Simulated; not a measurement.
# CH4OSZn: one molecule under many settings

How do the results and run time of CH4OSZn respond when the settings are drawn wide?

Computed with an electronic-structure code, Gaussian basis. Level: the settings change from run to run.

## 1. The relaxed structure

The geometry comes from an earlier relaxation with PBE0-D4 in a triple-zeta def2 set; it is a stationary point, not always the lowest conformer.

SMILES `SC[O][ZnH]`, 8 atoms, charge 0, spin multiplicity 1.

Atoms are counted from 1 here; the program's logs count them from 0.

Bond lengths: S1–C2 1.857 Å, S1–H5 1.344 Å, C2–O3 1.360 Å, C2–H6 1.099 Å, C2–H7 1.096 Å, O3–Zn4 1.833 Å, Zn4–H8 1.523 Å. Angles: C2–S1–H5 96.3°, S1–C2–O3 111.9°, S1–C2–H6 102.7°, S1–C2–H7 106.8°, O3–C2–H6 113.5°, O3–C2–H7 112.9°, H6–C2–H7 108.3°, C2–O3–Zn4 112.6°, O3–Zn4–H8 165.9°.

## 2. revPBE0/def2-SVPD

in.yaml reads:

```yaml
crystal:
  periodic: [false, false, false]
  atoms:
    - {symbol: S, position_ang: [0.609062, 1.333072, -0.228151]}
    - {symbol: C, position_ang: [0.731118, -0.252060, 0.731712]}
    - {symbol: O, position_ang: [-0.284865, -1.105532, 0.433453]}
    - {symbol: Zn, position_ang: [-1.608704, -0.307476, -0.550973]}
    - {symbol: H, position_ang: [1.070155, 0.837876, -1.389551]}
    - {symbol: H, position_ang: [0.721001, 0.094987, 1.774908]}
    - {symbol: H, position_ang: [1.720066, -0.675319, 0.520044]}
    - {symbol: H, position_ang: [-2.865633, 0.017353, -1.347240]}
basis:
  gaussian: {orbitals: def2-SVPD}
hamiltonian: {xc: {name: revPBE0}}
output: {forces: true}
```

On the command line:

```console
dft run in.yaml --threads 4 --pin off --events-out ev --progress --plain --max-ram 10444MiB
```

What it wrote:

```text
Functional definition: revPBE0
  name "revPBE0"
  cite "Zhang & Yang, Phys. Rev. Lett. 80, 890 (1998) doi:10.1103/PhysRevLett.80.890"
  cite "Adamo & Barone, J. Chem. Phys. 110, 6158 (1999) doi:10.1063/1.478522"
  cite "Perdew, Burke & Ernzerhof, Phys. Rev. Lett. 77, 3865 (1996) doi:10.1103/PhysRevLett.77.3865"
  parameter a = 0.25
  parameter kappa = 1.245
  parameter beta = 0.06672455060314922
  exchange = (1 - a)*pbe_x(kappa = kappa, mu = beta*pi^2/3) + a*exact_x
  correlation = pbe_c(beta = beta)
1305 factors; integrals over basis functions are off by at most 1.0e-3 eV
mean field evaluation 1: about -62379.1465 eV, gradient 5.9e1 eV
mean field evaluation 2: about -62345.5726 eV, gradient 1.4e2 eV
mean field evaluation 4: about -62385.2162 eV, gradient 1.1e1 eV
mean field evaluation 8: about -62385.4753 eV, gradient 2.0e-1 eV
mean field evaluation 16: about -62385.4754 eV, gradient 6.3e-5 eV
mean field -62385.47543282 eV, -2292.6239357619 hartree, gradient 6.3e-5 eV, S^2 0.000000; 0 other end points of the search recorded, 0 dependent functions left out
the calculation of the forces begins
reference -62385.47548737 eV, -2292.6239377669 hartree; 32, 32 occupied and 104, 104 virtual orbitals, 1305 factors
Total energy: -62385.47548737 eV, -2292.6239377669 hartree
Atom 0 at     0.609062     1.333072    -0.228151 Å, force    -0.093282     0.329664     0.033816 eV/Å
Atom 1 at     0.731118    -0.252060     0.731712 Å, force    -0.112285    -0.176093    -0.001548 eV/Å
Atom 2 at    -0.284865    -1.105532     0.433453 Å, force     0.125383    -0.128226     0.114119 eV/Å
Atom 3 at    -1.608704    -0.307476    -0.550973 Å, force    -0.205517     0.067889    -0.116690 eV/Å
Atom 4 at     1.070155     0.837876    -1.389551 Å, force     0.098259    -0.060869    -0.216616 eV/Å
Atom 5 at     0.721001     0.094987     1.774908 Å, force     0.012015     0.060720     0.261676 eV/Å
Atom 6 at     1.720066    -0.675319     0.520044 Å, force     0.256053    -0.110573    -0.024529 eV/Å
Atom 7 at    -2.865633     0.017353    -1.347240 Å, force    -0.080627     0.017488    -0.050228 eV/Å
Dipole moment:     0.170080     0.093252    -0.073583 e Å
```

Run time: 1.4 s. Hardware: 4 threads of INTEL XEON PLATINUM 8581C at 2.30GHz, shared host.

Largest force 0.344 eV/Å, dipole 1.00 D.

## 3. LC-wPBE/ANO-RCC-VTZP

Edit in.yaml of step 2 so:

```diff
@@ -12,4 +12,4 @@
 basis:
-  gaussian: {orbitals: def2-SVPD}
-hamiltonian: {xc: {name: revPBE0}}
+  gaussian: {orbitals: ANO-RCC-VTZP}
+hamiltonian: {xc: {name: LC-wPBE}}
 output: {forces: true}
```

The command is unchanged.

What it wrote:

```text
Functional definition: LC-wPBE
  name "LC-wPBE"
  cite "Vydrov & Scuseria, J. Chem. Phys. 125, 234109 (2006) doi:10.1063/1.2409292"
  cite "Heyd & Scuseria, J. Chem. Phys. 120, 7274 (2004) doi:10.1063/1.1668634"
  cite "Ernzerhof & Perdew, J. Chem. Phys. 109, 3313 (1998) doi:10.1063/1.476928"
  cite "Perdew, Burke & Ernzerhof, Phys. Rev. Lett. 77, 3865 (1996) doi:10.1103/PhysRevLett.77.3865"
  parent pbe
  parameter omega = 0.4/bohr
  exchange = pbe_x_sr(omega) + exact_x_lr(omega)
  correlation = pbe_c
1537 factors; their error is unknown
456 factors; integrals over basis functions are off by at most 3.7e-5 eV
mean field evaluation 1: about -62872.1760 eV, gradient 6.0e1 eV
mean field evaluation 2: about -62867.3535 eV, gradient 9.2e1 eV
mean field evaluation 4: about -62877.5941 eV, gradient 5.0e0 eV
mean field evaluation 8: about -62877.6204 eV, gradient 9.0e-2 eV
mean field evaluation 16: about -62877.5725 eV, gradient 1.6e-4 eV
mean field -62877.57247118 eV, -2310.7081683664 hartree, gradient 2.3e-5 eV, S^2 0.000000; 0 other end points of the search recorded, 0 dependent functions left out
the calculation of the forces begins
reference -62877.57247119 eV, -2310.7081683668 hartree; 32, 32 occupied and 177, 177 virtual orbitals, 1537 factors
Total energy: -62877.57247119 eV, -2310.7081683668 hartree
Relativity: scalar
Atom 0 at     0.609062     1.333072    -0.228151 Å, force     0.021391    -0.412923     0.008931 eV/Å
Atom 1 at     0.731118    -0.252060     0.731712 Å, force     0.295819     0.502115    -0.035681 eV/Å
Atom 2 at    -0.284865    -1.105532     0.433453 Å, force    -0.544077     0.192452    -0.368447 eV/Å
Atom 3 at    -1.608704    -0.307476    -0.550973 Å, force    -0.014071    -0.188548     0.059266 eV/Å
Atom 4 at     1.070155     0.837876    -1.389551 Å, force    -0.042696     0.068304     0.140476 eV/Å
Atom 5 at     0.721001     0.094987     1.774908 Å, force    -0.015309    -0.090626    -0.091418 eV/Å
Atom 6 at     1.720066    -0.675319     0.520044 Å, force    -0.119148     0.007762     0.030335 eV/Å
Atom 7 at    -2.865633     0.017353    -1.347240 Å, force     0.418090    -0.078535     0.256537 eV/Å
Dipole moment:     0.174262     0.122958    -0.086060 e Å
```

Run time: 6.5 s. Hardware: 4 threads of INTEL XEON PLATINUM 8581C at 2.30GHz, shared host; peak memory 0.69 GiB.

Largest force 0.685 eV/Å, dipole 1.10 D.

## 4. PBE-QIDH/ANO-RCC-VTZP

Options: relativity set to none, the search for lower states set to full.

Edit in.yaml of step 3 so:

```diff
@@ -13,3 +13,4 @@
   gaussian: {orbitals: ANO-RCC-VTZP}
-hamiltonian: {xc: {name: LC-wPBE}}
+hamiltonian: {xc: {name: PBE-QIDH}, pseudopotentials: {relativity: none}}
+scf: {lower_state_search: full}
 output: {forces: true}
```

Same command.

What it wrote:

```text
Functional definition: PBE-QIDH
  name "PBE-QIDH"
  cite "Brémond, Sancho-García, Pérez-Jiménez & Adamo, J. Chem. Phys. 141, 031101 (2014) doi:10.1063/1.4890314"
  cite "Perdew, Burke & Ernzerhof, Phys. Rev. Lett. 77, 3865 (1996) doi:10.1103/PhysRevLett.77.3865"
  parameter a = 3^(-1/3)
  parameter c = 1/3
  exchange = (1 - a)*pbe_x + a*exact_x
  correlation = (1 - c)*pbe_c + c*(mp2_os + mp2_ss)
1284 factors; integrals over basis functions are off by at most 1.1e-3 eV
mean field evaluation 1: about -62112.2691 eV, gradient 4.5e1 eV
mean field evaluation 2: about -62112.6728 eV, gradient 4.5e1 eV
mean field evaluation 4: about -62116.4341 eV, gradient 4.5e0 eV
mean field evaluation 8: about -62116.4851 eV, gradient 8.7e-1 eV
mean field evaluation 16: about -62116.4860 eV, gradient 2.8e-4 eV
mean field evaluation 32: about -62116.4859 eV, gradient 1.2e-1 eV
mean field evaluation 64: about -62116.4860 eV, gradient 9.9e-5 eV
mean field -62116.48597644 eV, -2282.7387555676 hartree, gradient 6.5e-6 eV, S^2 0.000000; 2 other end points of the search recorded, 0 dependent functions left out
12 core orbitals not correlated: weight in the atoms' cores, before any rotation towards them, 1.000 or more for the frozen orbitals, at most 0.000 for the correlated occupied ones
reference -62116.48599886 eV, -2282.7387563915 hartree; 20, 20 occupied and 177, 177 virtual orbitals, 1284 factors
second order -44.25455755 eV of doubles, -0.00000000 eV of singles
the calculation of the forces begins
WARN: the results are in doubt because the basis set is contracted for relativity, which is off
Total energy: -62131.23751804 eV, -2283.2808647225 hartree
Atom 0 at     0.609062     1.333072    -0.228151 Å, force    -0.000113    -0.303154    -0.130791 eV/Å
Atom 1 at     0.731118    -0.252060     0.731712 Å, force     0.161195     0.085805     0.058592 eV/Å
Atom 2 at    -0.284865    -1.105532     0.433453 Å, force    -0.195629     0.258320    -0.197121 eV/Å
Atom 3 at    -1.608704    -0.307476    -0.550973 Å, force     0.112866    -0.046824     0.067576 eV/Å
Atom 4 at     1.070155     0.837876    -1.389551 Å, force    -0.086549     0.072800     0.216649 eV/Å
Atom 5 at     0.721001     0.094987     1.774908 Å, force    -0.030609    -0.079933    -0.206140 eV/Å
Atom 6 at     1.720066    -0.675319     0.520044 Å, force    -0.208711     0.075825     0.032503 eV/Å
Atom 7 at    -2.865633     0.017353    -1.347240 Å, force     0.247550    -0.062839     0.158732 eV/Å
Dipole moment:     0.180669     0.106562    -0.069346 e Å
In doubt: the basis set is contracted for relativity, which is off
```

Run time: 18 s. Hardware: 4 threads of INTEL XEON PLATINUM 8581C at 2.30GHz, shared host; peak memory 0.82 GiB.

Largest force 0.379 eV/Å, dipole 1.06 D. The log holds a warning on this run.

## 5. r2SCANh/ANO-RCC-VTZP

This run has charge +1, multiplicity 2, a grid of angular degree 11, finite nuclei, the search for lower states set to light.

Edit in.yaml of step 4 so:

```diff
@@ -12,5 +12,6 @@
 basis:
-  gaussian: {orbitals: ANO-RCC-VTZP}
-hamiltonian: {xc: {name: PBE-QIDH}, pseudopotentials: {relativity: none}}
-scf: {lower_state_search: full}
-output: {forces: true}
+  gaussian: {orbitals: ANO-RCC-VTZP, final_grid: {core_spheres: 5, valence_spheres: 4, degree: 11}, nuclear_model: gaussian}
+total_charge: 1
+magnetization: {spin_polarized: true, initial_magnetization: 1}
+hamiltonian: {xc: {name: r2SCANh}}
+scf: {lower_state_search: light}
```

The command is unchanged.

What it wrote:

```text
Functional definition: r2SCANh
  name "r2SCANh"
  cite "Bursch, Neugebauer, Ehlert & Grimme, J. Chem. Phys. 156, 134105 (2022) doi:10.1063/5.0086040"
  cite "Furness, Kaplan, Ning, Perdew & Sun, J. Phys. Chem. Lett. 11, 8208 (2020) doi:10.1021/acs.jpclett.0c02405"
  cite "Furness, Kaplan, Ning, Perdew & Sun, J. Phys. Chem. Lett. 11, 9248 (2020) doi:10.1021/acs.jpclett.0c03077"
  parent r2scan
  parameter a = 0.1
  parameter k0 = 0.174
  parameter k1 = 0.065
  parameter a1 = 4.9479
  exchange = (1 - a)*r2scan_x(k0 = k0, k1 = k1, a1 = a1) + a*exact_x
  correlation = r2scan_c
1552 factors; their error is unknown
mean field evaluation 1: about -62851.4838 eV, gradient 7.6e1 eV
mean field evaluation 2: about -62595.4290 eV, gradient 2.0e2 eV
mean field evaluation 4: about -62860.9613 eV, gradient 6.0e1 eV
mean field evaluation 8: about -62874.2776 eV, gradient 1.3e0 eV
mean field evaluation 16: about -62874.2890 eV, gradient 1.6e-1 eV
mean field evaluation 32: about -62874.2893 eV, gradient 8.7e-5 eV
mean field evaluation 64: about -62874.2264 eV, gradient 3.6e0 eV
mean field -62874.28929819 eV, -2310.5875139844 hartree, gradient 1.6e-5 eV, S^2 0.760896; 6 other end points of the search recorded, 0 dependent functions left out
reference -62874.28931878 eV, -2310.5875147413 hartree; 32, 31 occupied and 177, 178 virtual orbitals, 1552 factors
Total energy: -62874.28931878 eV, -2310.5875147413 hartree
Relativity: scalar
```

Wall time 17 s (4 threads of INTEL XEON PLATINUM 8581C at 2.30GHz, shared host); peak memory 1.1 GiB.

⟨S²⟩ 0.761.

## 6. B2GP-PLYP/cc-pVTZ

Edit in.yaml of step 5 so:

```diff
@@ -12,6 +12,4 @@
 basis:
-  gaussian: {orbitals: ANO-RCC-VTZP, final_grid: {core_spheres: 5, valence_spheres: 4, degree: 11}, nuclear_model: gaussian}
-total_charge: 1
-magnetization: {spin_polarized: true, initial_magnetization: 1}
-hamiltonian: {xc: {name: r2SCANh}}
-scf: {lower_state_search: light}
+  gaussian: {orbitals: cc-pVTZ}
+hamiltonian: {xc: {name: B2GP-PLYP}}
+output: {forces: true}
```

The command is unchanged.

What it wrote:

```text
Functional definition: B2GP-PLYP
  name "B2GP-PLYP"
  cite "Karton, Tarnopolsky, Lamère, Schatz & Martin, J. Phys. Chem. A 112, 12868 (2008) doi:10.1021/jp801805p"
  cite "Becke, Phys. Rev. A 38, 3098 (1988) doi:10.1103/PhysRevA.38.3098"
  cite "Lee, Yang & Parr, Phys. Rev. B 37, 785 (1988) doi:10.1103/PhysRevB.37.785"
  parameter a = 0.65
  parameter c = 0.36
  exchange = (1 - a)*b88_x + a*exact_x
  correlation = (1 - c)*lyp_c + c*(mp2_os + mp2_ss)
1384 factors; integrals over basis functions are off by at most 1.2e-3 eV
mean field evaluation 1: about -62372.7445 eV, gradient 4.6e1 eV
mean field evaluation 2: about -62372.8347 eV, gradient 4.6e1 eV
mean field evaluation 4: about -62376.5976 eV, gradient 4.5e0 eV
mean field evaluation 8: about -62376.6366 eV, gradient 9.0e-1 eV
mean field evaluation 16: about -62376.6374 eV, gradient 3.8e-4 eV
mean field -62376.63739310 eV, -2292.2991437932 hartree, gradient 4.2e-6 eV, S^2 0.000000; 0 other end points of the search recorded, 0 dependent functions left out
12 core orbitals not correlated: weight in the atoms' cores, before any rotation towards them, 1.000 or more for the frozen orbitals, at most 0.000 for the correlated occupied ones
reference -62376.63752022 eV, -2292.2991484645 hartree; 20, 20 occupied and 186, 186 virtual orbitals, 1384 factors
second order -45.80457661 eV of doubles, -0.00000000 eV of singles
the calculation of the forces begins
Total energy: -62393.12716780 eV, -2292.9051318360 hartree
Atom 0 at     0.609062     1.333072    -0.228151 Å, force     0.091357     0.162591    -0.187681 eV/Å
Atom 1 at     0.731118    -0.252060     0.731712 Å, force     0.411378     0.011031     0.318622 eV/Å
Atom 2 at    -0.284865    -1.105532     0.433453 Å, force    -0.322545    -0.102946    -0.152732 eV/Å
Atom 3 at    -1.608704    -0.307476    -0.550973 Å, force    -0.129896    -0.081326    -0.035556 eV/Å
Atom 4 at     1.070155     0.837876    -1.389551 Å, force    -0.030263     0.043106     0.099497 eV/Å
Atom 5 at     0.721001     0.094987     1.774908 Å, force     0.003724    -0.063398    -0.181676 eV/Å
Atom 6 at     1.720066    -0.675319     0.520044 Å, force    -0.179909     0.073014     0.035251 eV/Å
Atom 7 at    -2.865633     0.017353    -1.347240 Å, force     0.156155    -0.042071     0.104277 eV/Å
Dipole moment:     0.189030     0.089238    -0.065362 e Å
```

It took 8.5 s on 4 threads of INTEL XEON PLATINUM 8581C at 2.30GHz, shared host; peak memory 0.77 GiB.

Largest force 0.520 eV/Å, dipole 1.05 D.

## 7. CAM-B3LYP/def2-mTZVPP

Options: charge +1, multiplicity 2, atoms shaken by 0.03 Å.

in.yaml reads:

```yaml
crystal:
  periodic: [false, false, false]
  atoms:
    - {symbol: S, position_ang: [0.573319, 1.291795, -0.190974]}
    - {symbol: C, position_ang: [0.689571, -0.260750, 0.735036]}
    - {symbol: O, position_ang: [-0.252557, -1.137811, 0.467961]}
    - {symbol: Zn, position_ang: [-1.583620, -0.277215, -0.597620]}
    - {symbol: H, position_ang: [1.017224, 0.810488, -1.343216]}
    - {symbol: H, position_ang: [0.734625, 0.072765, 1.788797]}
    - {symbol: H, position_ang: [1.753426, -0.719256, 0.514007]}
    - {symbol: H, position_ang: [-2.874080, 0.032855, -1.379965]}
basis:
  gaussian: {orbitals: def2-mTZVPP}
total_charge: 1
magnetization: {spin_polarized: true, initial_magnetization: 1}
hamiltonian: {xc: {name: CAM-B3LYP}}
output: {forces: true}
```

The command is unchanged.

What it wrote:

```text
Functional definition: CAM-B3LYP
  name "CAM-B3LYP"
  cite "Yanai, Tew & Handy, Chem. Phys. Lett. 393, 51 (2004) doi:10.1016/j.cplett.2004.06.011"
  cite "Iikura, Tsuneda, Yanai & Hirao, J. Chem. Phys. 115, 3540 (2001) doi:10.1063/1.1383587"
  cite "Becke, Phys. Rev. A 38, 3098 (1988) doi:10.1103/PhysRevA.38.3098"
  cite "Lee, Yang & Parr, Phys. Rev. B 37, 785 (1988) doi:10.1103/PhysRevB.37.785"
  cite "Vosko, Wilk & Nusair, Can. J. Phys. 58, 1200 (1980) doi:10.1139/p80-159"
  parameter alpha = 0.19
  parameter beta = 0.46
  parameter omega = 0.33/bohr
  parameter ac = 0.81
  # Exact exchange under (alpha + beta erf(omega r))/r, Becke's under what is left of 1/r.
  exchange = (1 - alpha - beta)*b88_x + beta*b88_x_sr(omega) + alpha*exact_x + beta*exact_x_lr(omega)
  correlation = (1 - ac)*vwn5_c + ac*lyp_c
1188 factors; integrals over basis functions are off by at most 1.2e-3 eV
318 factors; integrals over basis functions are off by at most 9.6e-6 eV
mean field evaluation 1: about -62379.5632 eV, gradient 6.8e1 eV
mean field evaluation 2: about -62226.3377 eV, gradient 1.7e2 eV
mean field evaluation 4: about -62396.3665 eV, gradient 1.9e1 eV
mean field evaluation 8: about -62397.7607 eV, gradient 2.4e0 eV
mean field evaluation 16: about -62398.0105 eV, gradient 3.5e-1 eV
mean field evaluation 32: about -62397.9046 eV, gradient 5.2e-1 eV
mean field -62398.02443561 eV, -2293.0851031088 hartree, gradient 6.0e-6 eV, S^2 0.756428; 4 other end points of the search recorded, 0 dependent functions left out
the calculation of the forces begins
reference -62398.02455350 eV, -2293.0851074410 hartree; 32, 31 occupied and 91, 92 virtual orbitals, 1188 factors
Total energy: -62398.02455350 eV, -2293.0851074410 hartree
Atom 0 at     0.573319     1.291795    -0.190974 Å, force    -0.490951     0.577716     0.075535 eV/Å
Atom 1 at     0.689571    -0.260750     0.735036 Å, force     2.995876     0.665909    -0.249345 eV/Å
Atom 2 at    -0.252557    -1.137811     0.467961 Å, force    -0.147096    -1.057297     0.464467 eV/Å
Atom 3 at    -1.583620    -0.277215    -0.597620 Å, force    -1.490229     0.516831    -1.021456 eV/Å
Atom 4 at     1.017224     0.810488    -1.343216 Å, force     0.266670    -0.242533    -0.583618 eV/Å
Atom 5 at     0.734625     0.072765     1.788797 Å, force    -0.026032    -0.715895     0.331659 eV/Å
Atom 6 at     1.753426    -0.719256     0.514007 Å, force    -1.487130     0.373578     0.697669 eV/Å
Atom 7 at    -2.874080     0.032855    -1.379965 Å, force     0.378893    -0.118309     0.285090 eV/Å
Dipole moment:     0.673587    -0.077709     0.243648 e Å
```

Wall time 4.8 s (4 threads of INTEL XEON PLATINUM 8581C at 2.30GHz, shared host); peak memory 0.5 GiB.

Largest force 3.079 eV/Å, ⟨S²⟩ 0.756.

## 8. wB97M-V/6-31G*

Set apart from the defaults: high accuracy.

in.yaml reads:

```yaml
crystal:
  periodic: [false, false, false]
  atoms:
    - {symbol: S, position_ang: [0.609062, 1.333072, -0.228151]}
    - {symbol: C, position_ang: [0.731118, -0.252060, 0.731712]}
    - {symbol: O, position_ang: [-0.284865, -1.105532, 0.433453]}
    - {symbol: Zn, position_ang: [-1.608704, -0.307476, -0.550973]}
    - {symbol: H, position_ang: [1.070155, 0.837876, -1.389551]}
    - {symbol: H, position_ang: [0.721001, 0.094987, 1.774908]}
    - {symbol: H, position_ang: [1.720066, -0.675319, 0.520044]}
    - {symbol: H, position_ang: [-2.865633, 0.017353, -1.347240]}
basis:
  gaussian: {orbitals: "6-31G*"}
hamiltonian: {xc: {name: wB97M-V}}
accuracy: high
output: {forces: true}
```

Same command.

What it wrote:

```text
Functional definition: wB97M-V
  name "wB97M-V"
  cite "Mardirossian & Head-Gordon, J. Chem. Phys. 144, 214110 (2016) doi:10.1063/1.4952647"
  cite "Becke, J. Chem. Phys. 107, 8554 (1997) doi:10.1063/1.475007"
  cite "Vydrov & Van Voorhis, J. Chem. Phys. 133, 244103 (2010) doi:10.1063/1.3521275"
  # Of w^i u^j: cxij and so on, Table III.
  parameter omega = 0.3/bohr
  parameter cx = 0.15
  parameter cx01 = 1.007
  parameter cx10 = 0.259
  parameter css00 = 0.443
  parameter css04 = -1.437
  parameter css10 = -4.535
  parameter css20 = -3.390
  parameter css43 = 4.278
  parameter cos00 = 1.000
  parameter cos10 = 1.358
  parameter cos20 = 2.924
  parameter cos21 = -8.812
  parameter cos60 = -1.390
  parameter cos61 = 9.142
  parameter b = 6.0
  parameter c = 0.01
  gx(w, u) = 1 - cx + cx01*u + cx10*w
  gss(w, u) = css00 + css04*u^4 + css10*w + css20*w^2 + css43*w^4*u^3
  gos(w, u) = cos00 + cos10*w + (cos20 + cos21*u)*w^2 + (cos60 + cos61*u)*w^6
  exchange = spin_sum(e_x_unif_sr(omega)*gx(b97_w, b97_u_x)) + cx*exact_x_sr(omega) + exact_x_lr(omega)
  correlation = spin_sum(e_c_pw_mod_same_spin*gss(b97_w, b97_u_same))
      + integral(e_c_pw_mod_opposite_spin*gos(b97_w_opposite, b97_u_opposite)) + vv10(b, c)
1964 factors; integrals over basis functions are off by at most 4.1e-9 eV
353 factors; integrals over basis functions are off by at most 2.4e-9 eV
mean field evaluation 1: about -62386.0810 eV, gradient 4.9e1 eV
mean field evaluation 2: about -62383.5381 eV, gradient 6.5e1 eV
mean field evaluation 4: about -62390.2916 eV, gradient 2.0e0 eV
mean field evaluation 8: about -62390.3980 eV, gradient 2.0e-1 eV
mean field evaluation 16: about -62390.3982 eV, gradient 1.2e-4 eV
mean field -62390.39817063 eV, -2292.8048430400 hartree, gradient 5.2e-8 eV, S^2 0.000000; 0 other end points of the search recorded, 0 dependent functions left out
the calculation of the forces begins
reference -62390.39817569 eV, -2292.8048432257 hartree; 32, 32 occupied and 61, 61 virtual orbitals, 1964 factors
Total energy: -62390.39817569 eV, -2292.8048432257 hartree
Atom 0 at     0.609062     1.333072    -0.228151 Å, force    -0.040048     0.293568    -0.150543 eV/Å
Atom 1 at     0.731118    -0.252060     0.731712 Å, force     0.197736     0.018378     0.212221 eV/Å
Atom 2 at    -0.284865    -1.105532     0.433453 Å, force    -0.743736     0.061764    -0.517662 eV/Å
Atom 3 at    -1.608704    -0.307476    -0.550973 Å, force     0.292197    -0.243223     0.326779 eV/Å
Atom 4 at     1.070155     0.837876    -1.389551 Å, force     0.058333    -0.012350    -0.056532 eV/Å
Atom 5 at     0.721001     0.094987     1.774908 Å, force     0.031395    -0.019382     0.057548 eV/Å
Atom 6 at     1.720066    -0.675319     0.520044 Å, force     0.054446    -0.038137     0.037702 eV/Å
Atom 7 at    -2.865633     0.017353    -1.347240 Å, force     0.149677    -0.060619     0.090486 eV/Å
Dipole moment:     0.201131     0.075339    -0.088382 e Å
```

Run time: 16 s. Hardware: 4 threads of INTEL XEON PLATINUM 8581C at 2.30GHz, shared host; peak memory 0.73 GiB.

Largest force 0.908 eV/Å, dipole 1.12 D.

[end of part 1 of 2]

Hardware for the timed runs behind this: 4 threads of Intel Xeon Platinum 8581C. The machines were shared with other jobs. The program was a development build.
